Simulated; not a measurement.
# SnO2: random displacements, part 2 of 2

This session takes SnO2 and sets out to compute energies and forces of randomly disturbed cells.

DFT r2SCAN, scalar-relativistic, plane waves, PAW. The steps go on from the part before.

## 10. At rms move = 0.034 Å

The input, input.yaml:

```yaml
crystal:
  lattice:
    - [-1.9210111904, 2.0221131722, 5.0569591346]
    - [2.0734538987, -1.9854616799, 5.1021591526]
    - [1.9406221334, 2.0050726229, -5.0426519344]
  atoms:
    - { symbol: Sn, position: [0.7429494694, 0.2504346722, 0.4996294991] }
    - { symbol: Sn, position: [-0.0044611729, 0.0031859144, -0.0031989589] }
    - { symbol: O, position: [0.802926718, 0.787356389, -0.0021011276] }
    - { symbol: O, position: [0.9516083375, 0.4503707903, 0.4993118951] }
    - { symbol: O, position: [0.2056591052, 0.2071030315, 0.0051305876] }
    - { symbol: O, position: [0.5513175428, 0.0515492026, 0.5012281047] }
basis:
  ecutwfc: 500
kpoints:
  mp_grid: { grid: [10, 10, 10] }
hamiltonian:
  xc: r2scan
scf:
  occupations: { method: gaussian, width: 0.05 }
output:
  forces: true
  stress: true
  eigenvalues: true
```

Started as:

```sh
dft run input.yaml --threads 2 --pin off --max-ram 5120MiB --backend cpu --events-out ev --progress --plain --runs-dir out
```

Output (excerpt; [...] marks lines left out):

```text
Warning: RAYON_NUM_THREADS=2 ignored (pool sized by the plan → 2); use --threads N
[...]
Pseudopotentials: kind: paw
Pseudopotential: Sn, paw, valence charge 14, recommended cutoff 500 eV (meta_gga), Sn.paw
Pseudopotential: O, paw, valence charge 6, recommended cutoff 500 eV (meta_gga), O.paw
Functional definition: r2SCAN
[...]
Crystal: 6 atoms, lattice volume = 82.092 Å³
Basis set: ecut = 500 eV, 2099 PW (Γ), FFT grids on a1+a3, a2+a3, a3, exchange–correlation on 120×120×180 points (64 copies of the dense FFT grid, shifted against one another)
Bands: 32, of which v1, the nominal top of the filled ones, is band 26 counted from 1 (25 counted from 0)
Symmetry: 1 space group operations
Space group: P1 (ITA 1), of the structure as read, at distance tolerance 4.3e-5 Å
k-points: 504 of 1000 (time reversal used)
[...]
SCF iter   1: F=—  HF=-14351.688662 eV  |F-HF|=—  |Δ(HF+E_count)|=         —  Δρ=1.10e-2  dr2=7.55e-2  dr2_τ=2.78e-1  ethr=1.77e-3  ⟨swp⟩=6.1  Hψ=71374  notcnv=0  defer=62
[...]
SCF iter   8: F=-14351.796927 eV  HF=-14351.796927 eV  |F-HF|=6.30e-8  |Δ(HF+E_count)|=   1.09e-7  Δρ=1.04e-5  dr2=8.38e-8  dr2_τ=7.88e-9  ethr=1.92e-10  ⟨swp⟩=9.7  Hψ=70658  notcnv=0
[...]
SCF converged after 8 iterations
Free energy (F): -14351.796927 eV
[...]
E sigma→0 (E₀):  -14351.796927 eV
Fermi energy:    7.727289 eV
[...]
--- Forces (eV/Å), atoms counted from 1 ---
  atom   1  Sn    -0.32954548     0.28599058     1.25426562
  atom   2  Sn    -0.49526136     0.43978620    -0.44375539
  atom   3  O      1.10050128    -0.10102050     0.00807677
  atom   4  O     -0.11781651    -0.04604973     0.31915559
  atom   5  O     -0.07524389    -0.36075426     0.04527030
  atom   6  O     -0.08264459    -0.21797162    -1.18302876
[...]
--- Stress (GPa, compression-positive) ---
       -2.182302      -0.320748      -3.015009
       -0.320748       0.033034      -0.997756
       -3.015008      -0.997756       3.512991
  P = ⅓ Tr σ = 0.4546 GPa (4.546 kbar)
--- Band table (eV; the first three rows and the last of 504) ---
[...]
```

Wall time 1.9 min (2 threads of Arm Neoverse V2, shared host); peak memory 1.4 GiB.

## 11. rms move = 0.054 Å

The input, input.yaml:

```yaml
crystal:
  lattice:
    - [-1.8393419248, 2.2379326066, 4.9302238181]
    - [1.9487755724, -2.1306028965, 4.9310451068]
    - [1.9031170853, 2.194378057, -4.888326816]
  atoms:
    - { symbol: Sn, position: [0.7454525458, 0.248036019, 0.4918124264] }
    - { symbol: Sn, position: [-0.0154897991, 0.0057820792, -0.0051049727] }
    - { symbol: O, position: [0.7980979648, 0.797402192, 0.015489797] }
    - { symbol: O, position: [0.9578932871, 0.4441078935, 0.4938782054] }
    - { symbol: O, position: [0.2129564253, 0.2036609648, -0.0002297991] }
    - { symbol: O, position: [0.5510895762, 0.0510108515, 0.504154343] }
basis:
  ecutwfc: 500
kpoints:
  mp_grid: { grid: [10, 10, 10] }
hamiltonian:
  xc: r2scan
scf:
  occupations: { method: gaussian, width: 0.05 }
output:
  forces: true
  stress: true
  eigenvalues: true
```

Started as:

```sh
dft run input.yaml --threads 2 --pin off --max-ram 5120MiB --backend cpu --events-out ev --progress --plain --runs-dir out
```

Output (excerpt; [...] marks lines left out):

```text
[...]
SCF converged after 9 iterations
Free energy (F): -14350.707451 eV
[...]
E sigma→0 (E₀):  -14350.707451 eV
Fermi energy:    7.511812 eV
[...]
--- Forces (eV/Å), atoms counted from 1 ---
  atom   1  Sn     1.63990226    -0.12555329    -3.03575597
  atom   2  Sn    -2.36052647    -0.00290990     3.63069781
  atom   3  O     -1.80730416    -0.08590730     0.61172645
  atom   4  O      2.43666742     0.04194249     0.28576791
  atom   5  O      0.07474295    -0.18922571    -0.46815304
  atom   6  O      0.01651619     0.36165088    -1.02430105
[...]
--- Stress (GPa, compression-positive) ---
       23.116923      -0.796275      -3.980513
       -0.796274     -22.695170      -2.036273
       -3.980514      -2.036273       5.265467
  P = ⅓ Tr σ = 1.8957 GPa (18.957 kbar)
--- Band table (eV; the first three rows and the last of 504) ---
[...]
```

Run time: 2.3 min. Hardware: 2 threads of Arm Neoverse V2, shared host; peak memory 1.6 GiB.

## 12. At rms move = 0.097 Å

The input, input.yaml:

```yaml
crystal:
  lattice:
    - [-1.9098000484, 1.9447166715, 5.0093980715]
    - [2.0217644256, -1.9846796127, 5.0687041032]
    - [1.9522213403, 2.0271009045, -5.0249979221]
  atoms:
    - { symbol: Sn, position: [0.7351035643, 0.2458305231, 0.5016512587] }
    - { symbol: Sn, position: [-0.0146966346, -0.0030444032, -0.0231255108] }
    - { symbol: O, position: [0.8219702131, 0.7952296592, 0.0309327161] }
    - { symbol: O, position: [0.9287502968, 0.4466805317, 0.464601605] }
    - { symbol: O, position: [0.219761648, 0.2033839759, 0.0106133085] }
    - { symbol: O, position: [0.5591109125, 0.0619197133, 0.5153266225] }
basis:
  ecutwfc: 500
kpoints:
  mp_grid: { grid: [10, 10, 10] }
hamiltonian:
  xc: r2scan
scf:
  occupations: { method: gaussian, width: 0.05 }
output:
  forces: true
  stress: true
  eigenvalues: true
  write_density: true
  write_potential: true
  elf: true
  volumetric_format: npy
```

Started as:

```sh
dft run input.yaml --threads 2 --pin off --max-ram 5120MiB --backend cpu --events-out ev --progress --plain --runs-dir out
```

Output:

```text
[... 36 lines left out ...]
SCF 1 converged in 8 iterations: F = -14351.332674 eV  dr2 = 7.95e-8
SCF converged after 8 iterations
Free energy (F): -14351.332674 eV
Harris-Foulkes:  -14351.332674 eV  (|F-HF|=5.82e-8)
Internal energy: -14351.332674 eV  (E = F + TS)
E sigma→0 (E₀):  -14351.332674 eV
Fermi energy:    8.320642 eV
--- Per-component energies (eV) ---
  E_band       = -240.825683
  E_kinetic    = 1089.862680
  E_local      = -3531.970726  (includes V_loc(G=0)·N_el)
  E_nonlocal   = 132.350102
  E_hartree    = 1785.949834
  E_xc         = -1036.532145
  E_vxc        = -623.980458  (∫ρ·V_xc dr)
  E_paw        = -8987.153686  (= ΣΔE_a)
  E_vpaw       = -918.597812  (= ΣTr[D̂ρ^β])
  E_aug_tail   = 0.004089  (compensation charges beyond the density's cutoff)
  E_vtau       = 39.602391  (kinetic-family band-sum trace: ∫τ·v_τ [+ j·A + Jᵃ·Aᵃ] dr)
  E_ewald      = -3805.185699
  E_core_change = 1.342876  (= ΣΔE_core)
  E_smearing   = -0.000000  (= −TS)
  E_closure    = -0.000000  (closes the sum)
  Σ components = -14351.332674   (vs F -14351.332674, Δ=0.00e0)
--- Forces (eV/Å), atoms counted from 1 ---
  atom   1  Sn     0.08804299     1.46600794     5.05755793
  atom   2  Sn    -0.40457479     1.65756872    -1.74463281
  atom   3  O     -0.15652400    -0.22364814     0.40922391
  atom   4  O      0.69927154     0.25506239    -0.33440199
  atom   5  O     -0.02745822    -1.65142859    -0.20114104
  atom   6  O     -0.19875854    -1.50354838    -3.18655261
  max |Σ_I F_I| component: 5.34e-5 eV/Å
--- Stress (GPa, compression-positive) ---
       -1.688221      -0.774702      -0.977620
       -0.774702      13.606378      -1.480664
       -0.977620      -1.480664      12.244955
  P = ⅓ Tr σ = 8.0544 GPa (80.544 kbar)
--- Band table (eV; the first three rows and the last of 504) ---
  k-point 0: bands = ["-14.5532", "-14.1913", "-13.8153", "-13.3145", "-13.1921", "-13.0837", "-13.0172", "-12.8591", "-12.8289", "-12.7653", "-12.3995", "-9.5089", "-8.7546", "-8.5469", "1.5997", "2.1089", "2.6024", "2.7943", "3.3765", "3.5830", "5.3302", "5.9856", "6.0799", "6.3568", "6.4271", "6.7804", "9.5395", "13.5352", "17.0056", "17.5413", "18.4927", "19.2471"]
  k-point 1: bands = ["-14.5217", "-14.1428", "-13.7746", "-13.3493", "-13.1805", "-13.0848", "-13.0215", "-12.8782", "-12.8314", "-12.7674", "-12.2640", "-9.6023", "-8.8042", "-8.7081", "0.8931", "2.2892", "2.5415", "3.0031", "3.3768", "4.1099", "5.4595", "5.8503", "5.9649", "6.1634", "6.4314", "6.7712", "10.1561", "13.6247", "17.2131", "17.5416", "18.4139", "18.8504"]
  k-point 2: bands = ["-14.4376", "-14.0096", "-13.6562", "-13.4191", "-13.1644", "-13.0831", "-13.0317", "-12.8936", "-12.8411", "-12.7765", "-11.9208", "-9.8498", "-9.1890", "-8.8994", "0.0110", "1.9320", "2.3858", "3.1477", "4.3142", "4.8293", "5.3635", "5.5771", "5.8334", "6.0800", "6.4839", "6.8223", "11.4449", "13.9317", "17.3131", "17.6412", "17.8648", "18.2025"]
  k-point 503: bands = ["-14.6580", "-14.3136", "-13.4677", "-13.3220", "-13.2147", "-13.1186", "-13.0176", "-12.8194", "-12.7897", "-12.7657", "-11.8696", "-11.0658", "-8.2274", "-8.1943", "1.3848", "1.9866", "3.0291", "3.8083", "3.9462", "4.1381", "4.4492", "4.5492", "5.6470", "6.1132", "6.4081", "6.8546", "11.9987", "12.4326", "15.1485", "15.6509", "19.7824", "19.9956"]
```

It took 2.8 min on 2 threads of Arm Neoverse V2, shared host; peak memory 1.5 GiB.

Density in a lattice plane of the grid's cell (edges 5.70 and 5.81 Å, at 0.502 of the third edge), which holds Sn and O.

Values in e/Å³, 12 rows by 12 columns:
```
 0.08  0.07  0.05  0.03  0.02  0.06  0.35  1.21  1.17  0.39  0.11  0.08
 0.04  0.04  0.03  0.02  0.01  0.02  0.05  0.16  0.27  0.21  0.10  0.05
 0.03  0.02  0.02  0.02  0.02  0.02  0.02  0.05  0.11  0.16  0.13  0.07
 0.08  0.03  0.01  0.02  0.02  0.03  0.03  0.04  0.09  0.25  0.39  0.25
 0.55  0.10  0.03  0.02  0.04  0.06  0.07  0.07  0.10  0.39  1.48  1.87
 3.55  0.51  0.07  0.03  0.05  0.09  0.13  0.16  0.16  0.35  2.23  6.18
 5.58  1.42  0.21  0.05  0.05  0.09  0.23  0.66  0.96  0.51  0.91  4.16
 1.47  0.95  0.28  0.10  0.08  0.11  0.26  1.64  6.21  4.26  0.78  0.74
 0.27  0.26  0.16  0.12  0.19  0.38  0.45  1.04  8.31 14.55  4.08  0.47
 0.15  0.08  0.07  0.09  0.28  1.22  2.41  1.31  1.95  7.12  5.12  0.83
 0.17  0.08  0.04  0.05  0.17  1.23  5.78  5.57  1.44  0.91  1.19  0.51
 0.14  0.10  0.05  0.03  0.05  0.33  2.59  5.96  2.58  0.45  0.20  0.18
```
Columns run along the first of these edges and rows up along the second, over one cell in 12 and 12 even steps from the bottom left corner. Atoms in the plane (fractional): Sn at (0.74, 0.25), O at (0.56, 0.06).

ELF in the same plane.

Ten even steps from ' ' (0.00) to '@' (0.83):
```
                  ..--**%%@@@@@@@@@@**--..      
                      ::++##%%@@@@%%**--..      
                        ..--==++++++--::..      
                            ............        
                                    ......      
                                  ..::::----::..
--..                            ..::++**####**++
##==::                          ..--**%%@@@@@@%%
@@##++::                        ..--**@@@@@@@@@@
@@@@%%++..                ........::++%%@@%%****
##@@@@##--..        ..........::....::**@@%%**++
%%@@@@%%++..          ....::::::::::::::**@@@@%%
@@@@@@%%++::          ....::::..    ..::::++%%@@
%%@@%%##==..    ..::::::..::::          ..::==##
==++++==::..  ..--++****==--::..        ..::::::
..........    ..==%%@@@@@@##==::          ..::..
..            ..++%%@@@@@@@@%%++::..      ..::..
....          ..==%%@@@@##**%%@@**--::::::::::..
......          ::**@@@@##==++%%@@**--::::::....
  ......          --##@@@@%%##%%@@%%++::........
```
Columns run along the first of these edges and rows up along the second, over one cell in 24 and 20 even steps from the bottom left corner. Atoms in the plane (fractional): Sn at (0.74, 0.25), O at (0.56, 0.06).

Both are smooth fields of the valence electrons: close to the nuclei they are not physical.

The highest ELF values outside the cores: 0.86 beside O, off the lines to its neighbours, 0.6 Å from O; 0.83 in the shell around O, 0.6 Å from O; 0.82 on the O–Sn line, 0.6 Å from O.

## 13. The scan collected

Collected from the runs (energy zero: the undisturbed cell):

```csv
rms move (Å),ΔE (meV/atom),largest force (eV/Å),shortest distance (Å),pressure (GPa),gap on the mesh (eV)
0.000,0.0,0.05,2.06,-0.9,2.28
0.034,19.2,1.33,1.99,0.5,2.27
0.054,200.8,4.33,1.90,1.9,1.87
0.084,96.4,3.40,1.91,2.4,2.17
0.097,96.6,5.27,1.88,8.1,2.44
0.163,247.2,6.71,1.85,12.1,2.27
0.238,452.5,6.15,1.82,29.1,2.39
0.509,4031.6,65.42,1.36,103.5,0.00
0.547,4059.3,83.09,1.32,117.0,0.34
```

Where the gap reads zero, the mesh chosen for the insulator is on the coarse side.

## 14. Summary of results

What follows sums up all 2 parts.

| quantity | value |
| --- | --- |
| costliest cell | 4059.3 meV/atom at an rms move of 0.547 Å |

In words: The cost runs from 19.2 to 4059.3 meV/atom. Energy over the square of the rms move lies between 8.0 and 69.6 eV/Å² per atom; a harmonic solid under isotropic random moves would keep it roughly constant, while strain and close contacts change it. The gap on the mesh, 2.28 eV at the start, reads zero at rms move = 0.509. Where forces pass 15 eV/Å atoms stand far too close, the PAW spheres overlap strongly and those numbers are rough.

Spin-orbit coupling is left out, though the cell holds Sn; it can move the gap.
